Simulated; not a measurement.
# InSe: guest atoms put in, part 2 of 2

The task, for InSe: put Ca on empty sites and find the uptake energy and the swelling.

DFT PBE+D3(BJ), scalar-relativistic, plane waves, PAW.

**4. Coarse relaxation**

input.yaml

```yaml
crystal:
  lattice:
    - [8.0660964809, -1.0e-10, 0.0]
    - [-2.0165241202, 3.4927222309, 0.0]
    - [0.0, 0.0, 17.0303179995]
  atoms:
    - { symbol: In, position: [0.1666666667, 0.6666666667, 0.1640553455] }
    - { symbol: In, position: [0.6666666667, 0.6666666667, 0.1640553455] }
    - { symbol: In, position: [0.3333333333, 0.3333333333, 0.6561771177] }
    - { symbol: In, position: [0.8333333333, 0.3333333333, 0.6561771177] }
    - { symbol: In, position: [0.1666666667, 0.6666666667, 0.3280664268] }
    - { symbol: In, position: [0.6666666667, 0.6666666667, 0.3280664268] }
    - { symbol: In, position: [0.3333333333, 0.3333333333, 0.8201881991] }
    - { symbol: In, position: [0.8333333333, 0.3333333333, 0.8201881991] }
    - { symbol: Se, position: [0.1666666667, 0.6666666667, 0.5807404356] }
    - { symbol: Se, position: [0.6666666667, 0.6666666667, 0.5807404356] }
    - { symbol: Se, position: [0.3333333333, 0.3333333333, 0.0886186633] }
    - { symbol: Se, position: [0.8333333333, 0.3333333333, 0.0886186633] }
    - { symbol: Se, position: [0.1666666667, 0.6666666667, 0.8956248813] }
    - { symbol: Se, position: [0.6666666667, 0.6666666667, 0.8956248813] }
    - { symbol: Se, position: [0.3333333333, 0.3333333333, 0.403503109] }
    - { symbol: Se, position: [0.8333333333, 0.3333333333, 0.403503109] }
    - { symbol: Ca, position: [0.0, 0.0, -0.0078782276] }
basis:
  ecutwfc: 420
kpoints:
  mp_grid: { grid: [6, 6, 1] }
hamiltonian:
  xc: pbe
  dispersion: d3bj
scf:
  occupations: { method: gaussian, width: 0.1 }
output:
  forces: true
  stress: true
  eigenvalues: true
relax:
  adjacent_minimum: "off"
  f_tol: 0.0325
  max_steps: 70
  cell: { stress_tol: 0.24 }
```

Launch:

```sh
> dft run input.yaml --threads 2 --pin off --max-ram 5120MiB --backend cpu --events-out ev --progress --plain --runs-dir out
```

Standard output:

```text
Warning: RAYON_NUM_THREADS=2 ignored (pool sized by the plan → 2); use --threads N
Engine: dft, aarch64-unknown-linux-gnu
Pseudopotentials: kind: paw
Pseudopotential: In, paw, valence charge 13, recommended cutoff 420 eV (normal), In.paw
Pseudopotential: Se, paw, valence charge 16, recommended cutoff 420 eV (normal), Se.paw
Pseudopotential: Ca, paw, valence charge 10, recommended cutoff 420 eV (normal), Ca.paw
Functional definition: PBE
  parameter kappa = 0.804
  parameter beta = 0.06672455060314922
  exchange = pbe_x(kappa = kappa, mu = beta*pi^2/3)
  correlation = pbe_c(beta = beta)
Crystal: 17 atoms, lattice volume = 479.789 Å³
Basis set: ecut = 420 eV, 9431 PW (Γ), exchange–correlation on 108×54×240 points (8 copies of the dense FFT grid, shifted against one another)
Bands: 146, of which v1, the nominal top of the filled ones, is band 121 counted from 1 (120 counted from 0)
Symmetry: 4 space group operations
Space group: P2/m (ITA 10), of the structure as read, at distance tolerance 7.8e-5 Å
k-points: 16 of 36
Non-local potential: In, projectors of the file, l = 0: 2, l = 1: 2, l = 2: 2, l = 3: 2
Non-local potential: Se, projectors of the file, l = 0: 2, l = 1: 2, l = 2: 3, l = 3: 1
Non-local potential: Ca, projectors of the file, l = 0: 3, l = 1: 2, l = 2: 2
PAW form: soft (Blöchl's): semilocal exchange-correlation on the pseudo side does not see the compensation charge
PAW one-centre angular grid: In, 590 points (default); XC on 64 Gauss nodes
PAW one-centre angular grid: Se, 590 points (default); XC on 64 Gauss nodes
PAW one-centre angular grid: Ca, 110 points (default); XC on 64 Gauss nodes
Initial density: superposition of atomic densities (neutral atoms: chi_scale 0, normalization atom), corrected by the library's trained network
Initial wavefunctions: pseudopotential atomic-orbital guess
Functional: x = pbe(κ = 0.804, μ = 0.2195149727645171), c = pbe(β = 0.06672455060314922)
SCF iter   1: F=—  HF=-90365.937134 eV  |F-HF|=—  |Δ(HF+E_count)|=         —  Δρ=2.74e-3  dr2=1.59e-1  ethr=1.77e-3  ⟨swp⟩=9.2  Hψ=10831  notcnv=0  defer=8
preconditioner: auto → LDOS  [metal: Δε(μ)=0.040 eV  Ē_g=13.592 eV  σ=0.100 eV  W_gap=0.22  n_scr=126 (ndim 8)  ℏωp=21.0 eV  f_vac=0.070  D(μ)=5.98/eV (n_scr^D=22)  β→1.0]
SCF iter   2: F=—  HF=-90365.925278 eV  |F-HF|=—  |Δ(HF+E_count)|=   1.19e-2  Δρ=1.78e-3  dr2=6.22e-2  ethr=6.55e-5  ⟨swp⟩=2.0  Hψ=3286  notcnv=0  defer=252
SCF iter   3: F=—  HF=-90365.915472 eV  |F-HF|=—  |Δ(HF+E_count)|=   9.81e-3  Δρ=5.67e-4  dr2=6.65e-3  ethr=2.57e-5  ⟨swp⟩=2.0  Hψ=2730  notcnv=0  defer=252
SCF iter   4: F=—  HF=-90365.914570 eV  |F-HF|=—  |Δ(HF+E_count)|=   9.02e-4  Δρ=1.77e-4  dr2=4.92e-4  ethr=2.75e-6  ⟨swp⟩=2.0  Hψ=2641  notcnv=0  defer=252
SCF iter   5: F=—  HF=-90365.914489 eV  |F-HF|=—  |Δ(HF+E_count)|=   8.14e-5  Δρ=5.76e-5  dr2=5.39e-5  ethr=2.03e-7  ⟨swp⟩=2.0  Hψ=3863  notcnv=0  defer=252
SCF iter   6: F=—  HF=-90365.914744 eV  |F-HF|=—  |Δ(HF+E_count)|=   2.54e-4  Δρ=2.05e-5  dr2=4.33e-6  ethr=2.23e-8  ⟨swp⟩=2.4  Hψ=3651  notcnv=0  defer=71
SCF iter   7: F=—  HF=-90365.914744 eV  |F-HF|=—  |Δ(HF+E_count)|=   6.43e-7  Δρ=9.13e-6  dr2=1.02e-6  ethr=1.79e-9  ⟨swp⟩=2.0  Hψ=3272  notcnv=0  defer=61
SCF iter   8: F=—  HF=-90365.914744 eV  |F-HF|=—  |Δ(HF+E_count)|=   4.48e-8  Δρ=3.40e-6  dr2=1.04e-7  ethr=4.22e-10  ⟨swp⟩=2.0  Hψ=3253  notcnv=0  defer=61
SCF iter   9: F=-90365.914744 eV  HF=-90365.914744 eV  |F-HF|=2.62e-10  |Δ(HF+E_count)|=   5.55e-8  Δρ=1.14e-6  dr2=1.12e-8  ethr=4.13e-11  ⟨swp⟩=10.4  Hψ=9800  notcnv=0
SCF 1 converged in 9 iterations: F = -90365.914744 eV  dr2 = 1.12e-8
relax step   1: F+E_penalty+E_count = -90365.91474424 eV  Δ(F+E_penalty+E_count) = +0.000e0 eV  max|allowed force component| = 7.137e-1 eV/Å  Δτ_max = 0.0000 Å  P = +3.051 GPa  Ω = 479.789 Å³  (9 SCF iters, dr2 threshold 1.00e-7 eV, accepted)
[... from here on, the SCF cycles and remarks between the steps are left out, and one step in 2 is shown ...]
relax step   2: F+E_penalty+E_count = -90366.40195628 eV  Δ(F+E_penalty+E_count) = -4.872e-1 eV  max|allowed force component| = 5.469e-1 eV/Å  Δτ_max = 0.1941 Å  P = -0.813 GPa  Ω = 526.516 Å³  energy of the carried Pulay correction = -7.989e-3 eV  (8 SCF iters, dr2 threshold 1.70e-6 eV, accepted)
relax step   4: F+E_penalty+E_count = -90366.51870708 eV  Δ(F+E_penalty+E_count) = -3.182e-2 eV  max|allowed force component| = 1.507e-1 eV/Å  Δτ_max = 0.1098 Å  P = -0.050 GPa  Ω = 516.010 Å³  energy of the carried Pulay correction = -6.298e-3 eV  (8 SCF iters, dr2 threshold 1.70e-6 eV, accepted)
relax step   6: F+E_penalty+E_count = -90366.53977293 eV  Δ(F+E_penalty+E_count) = -9.402e-3 eV  max|allowed force component| = 7.275e-2 eV/Å  Δτ_max = 0.0777 Å  P = +0.058 GPa  Ω = 515.915 Å³  energy of the carried Pulay correction = -6.282e-3 eV  (9 SCF iters, dr2 threshold 2.81e-7 eV, accepted)
relax step   8: F+E_penalty+E_count = -90366.56572473 eV  Δ(F+E_penalty+E_count) = -1.397e-2 eV  max|allowed force component| = 7.522e-2 eV/Å  Δτ_max = 0.0795 Å  P = +0.062 GPa  Ω = 516.072 Å³  energy of the carried Pulay correction = -6.308e-3 eV  (9 SCF iters, dr2 threshold 1.47e-7 eV, accepted)
relax step  10: F+E_penalty+E_count = -90366.59035580 eV  Δ(F+E_penalty+E_count) = -2.581e-3 eV  max|allowed force component| = 1.345e-1 eV/Å  Δτ_max = 0.1044 Å  P = -0.320 GPa  Ω = 513.329 Å³  energy of the carried Pulay correction = -5.857e-3 eV  (9 SCF iters, dr2 threshold 1.07e-6 eV, accepted)
relax step  12: F+E_penalty+E_count = -90366.64169988 eV  Δ(F+E_penalty+E_count) = -2.150e-2 eV  max|allowed force component| = 8.639e-2 eV/Å  Δτ_max = 0.0984 Å  P = -0.309 GPa  Ω = 508.422 Å³  energy of the carried Pulay correction = -5.041e-3 eV  (10 SCF iters, dr2 threshold 2.54e-7 eV, accepted)
relax step  14: F+E_penalty+E_count = -90366.65134499 eV  Δ(F+E_penalty+E_count) = +1.088e-3 eV  max|allowed force component| = 5.036e-2 eV/Å  Δτ_max = 0.0484 Å  P = +0.112 GPa  Ω = 498.610 Å³  energy of the carried Pulay correction = -3.368e-3 eV  (11 SCF iters, rejected (line search))
[... 5 lines left out ...]
Step cancelled. What follows is not a result of the run: it is the report of the last solve that finished, which converged after 11 SCF iterations.
Free energy (F): -90366.651345 eV
Harris-Foulkes:  -90366.651345 eV  (|F-HF|=7.86e-10)
Internal energy: -90366.621101 eV  (E = F + TS)
E sigma→0 (E₀):  -90366.636223 eV
Entropy (-TS):   -0.030244 eV (-1.779 meV/atom)
Fermi energy:    7.975097 eV
--- Per-component energies (eV) ---
  E_band       = -3776.718230
  E_kinetic    = 3163.945663
  E_local      = -32444.200406  (includes V_loc(G=0)·N_el)
  E_nonlocal   = -1767.429360
  E_hartree    = 14874.188345
  E_xc         = -2695.244766
  E_vxc        = -1752.339416  (∫ρ·V_xc dr)
  E_paw        = -49379.062848  (= ΣΔE_a)
  E_vpaw       = -725.067691  (= ΣTr[D̂ρ^β])
  E_aug_tail   = -0.003515  (compensation charges beyond the density's cutoff)
  E_ewald      = -22113.721165
  E_disp       = -5.093049  (pairwise vdW)
  E_smearing   = -0.030244  (= −TS)
  E_closure    = 0.000000  (closes the sum)
  Σ components = -90366.651345   (vs F -90366.651345, Δ=0.00e0)
--- Forces (eV/Å), atoms counted from 1 ---
  atom   1  In     0.00406559     0.00234727     0.03035917
  atom   2  In    -0.02677044    -0.01545592    -0.00655784
  atom   3  In    -0.00736322    -0.00425116    -0.04255199
  atom   4  In     0.00309280     0.00178563     0.00118759
  atom   5  In    -0.00309280    -0.00178563    -0.00118759
  atom   6  In     0.00736322     0.00425116     0.04255199
  atom   7  In     0.02677044     0.01545592     0.00655784
  atom   8  In    -0.00406559    -0.00234727    -0.03035917
  atom   9  Se    -0.01487603    -0.00858868     0.02423723
  atom  10  Se    -0.00705551    -0.00407350     0.05035898
  atom  11  Se    -0.01263154    -0.00729282    -0.02042234
  atom  12  Se    -0.00594308    -0.00343124    -0.00921331
  atom  13  Se     0.00594308     0.00343124     0.00921331
  atom  14  Se     0.01263154     0.00729282     0.02042234
  atom  15  Se     0.00705551     0.00407350    -0.05035898
  atom  16  Se     0.01487603     0.00858868    -0.02423723
  atom  17  Ca     0.00000000    -0.00000000    -0.00000000
  max |Σ_I F_I| component: 1.04e-17 eV/Å
--- Stress (GPa, compression-positive) ---
        0.087382       0.029328       0.079221
        0.029328       0.053518       0.045739
        0.079221       0.045739       0.112519
  P = ⅓ Tr σ = 0.0845 GPa (0.845 kbar)
--- Band table (eV; the first three rows and the last of 16) ---
[... 4 lines left out ...]
End of that report.
Error: SIGTERM received: cancelled by the caller after 1 completed SCF iterations
```

Run time: 14 min. Hardware: 2 threads of Arm Neoverse V1, shared host.

The steps of the relaxation:

| step | energy from step 1 (eV/cell) | largest force component (eV/Å) | pressure (GPa) | volume (Å³) |
| --- | --- | --- | --- | --- |
| 1 | 0.0000 | 0.7137 | 3.05 | 479.79 |
| 2 | -0.4872 | 0.5469 | -0.81 | 526.52 |
| 3 | -0.5721 | 0.2106 | -0.04 | 512.70 |
| 4 | -0.6040 | 0.1507 | -0.05 | 516.01 |
| 5 | -0.6156 | 0.0670 | -0.07 | 515.23 |
| 6 | -0.6250 | 0.0727 | 0.06 | 515.91 |
| 7 | -0.6370 | 0.0484 | 0.04 | 516.26 |
| 8 | -0.6510 | 0.0752 | 0.06 | 516.07 |
| 9 | -0.6730 | 0.1308 | -0.07 | 515.42 |
| 10 | -0.6756 | 0.1345 | -0.32 | 513.33 |
| 11 | -0.7055 | 0.0493 | -0.16 | 512.61 |
| 12 | -0.7270 | 0.0864 | -0.31 | 508.42 |
| 13 | -0.7377 | 0.0213 | -0.11 | 503.13 |
| 14x | -0.7366 | 0.0504 | 0.11 | 498.61 |

Step 1 is the start. 1 step was tried and not accepted (marked x). Time ran out after 14 steps; the run had not converged.

| input's cell | before | last step | change |
| --- | --- | --- | --- |
| a (Å) | 8.066 | 8.189 | +1.5 % |
| b (Å) | 4.033 | 4.061 | +0.7 % |
| c (Å) | 17.030 | 17.485 | +2.7 % |
| β (°) | 90.00 | 85.84 | -4.16° |
| γ (°) | 120.00 | 119.73 | -0.27° |
| volume (Å³/atom) | 28.22 | 29.60 | +4.9 % |

The largest move, 0.62 Å, apart from the change of the cell, is shared by several atoms, In6 among them.

**5. The cases side by side**

Reference energies from separate runs at this level: Ca metal -1817.096 eV an atom. All energies are at zero smearing, without zero-point or thermal terms. Rows of cases run before this session are included.

| case | formula | energy (eV/cell) | energy per guest taken up (eV) | mean voltage (V) | ΔV (%) | Δ of the computed cell's vectors (%) | space group | gap (eV) |
| --- | --- | --- | --- | --- | --- | --- | --- | --- |
| 2 Ca put on empty site 1 in one host cell | CaIn2Se2 | -47913.5471 | -2.60 | 1.30 | +35.1 | +1.5 +1.5 +31.2 | P6_3/mmc | 0.87 |

Surroundings of the first guest after relaxing: case 1, 6 host atoms (Se) from 2.93 Å.

**6. Outcome**

What follows sums up all 2 parts. Changes of volume or cell count from the first structure of part 1.

| quantity | value |
| --- | --- |
| 2 Ca put on empty site 1 in one host cell | -2.60 eV (1.30 V), volume +35.1 %, gap 0.87 eV |
| 1 Ca put on empty site 1 in a repeat of 2 host cells | last run: coarse relaxation, timeout |

Uptake of Ca from Ca metal is favourable, by 2.60 eV at best (1.30 V), with the volume changing by +35.1 %. Where host atoms shift by more than 1 Å or the volume changes by a third, the framework has rearranged and the figure no longer describes a step within one framework. Cases that were not finished in the time allowed give no energy.
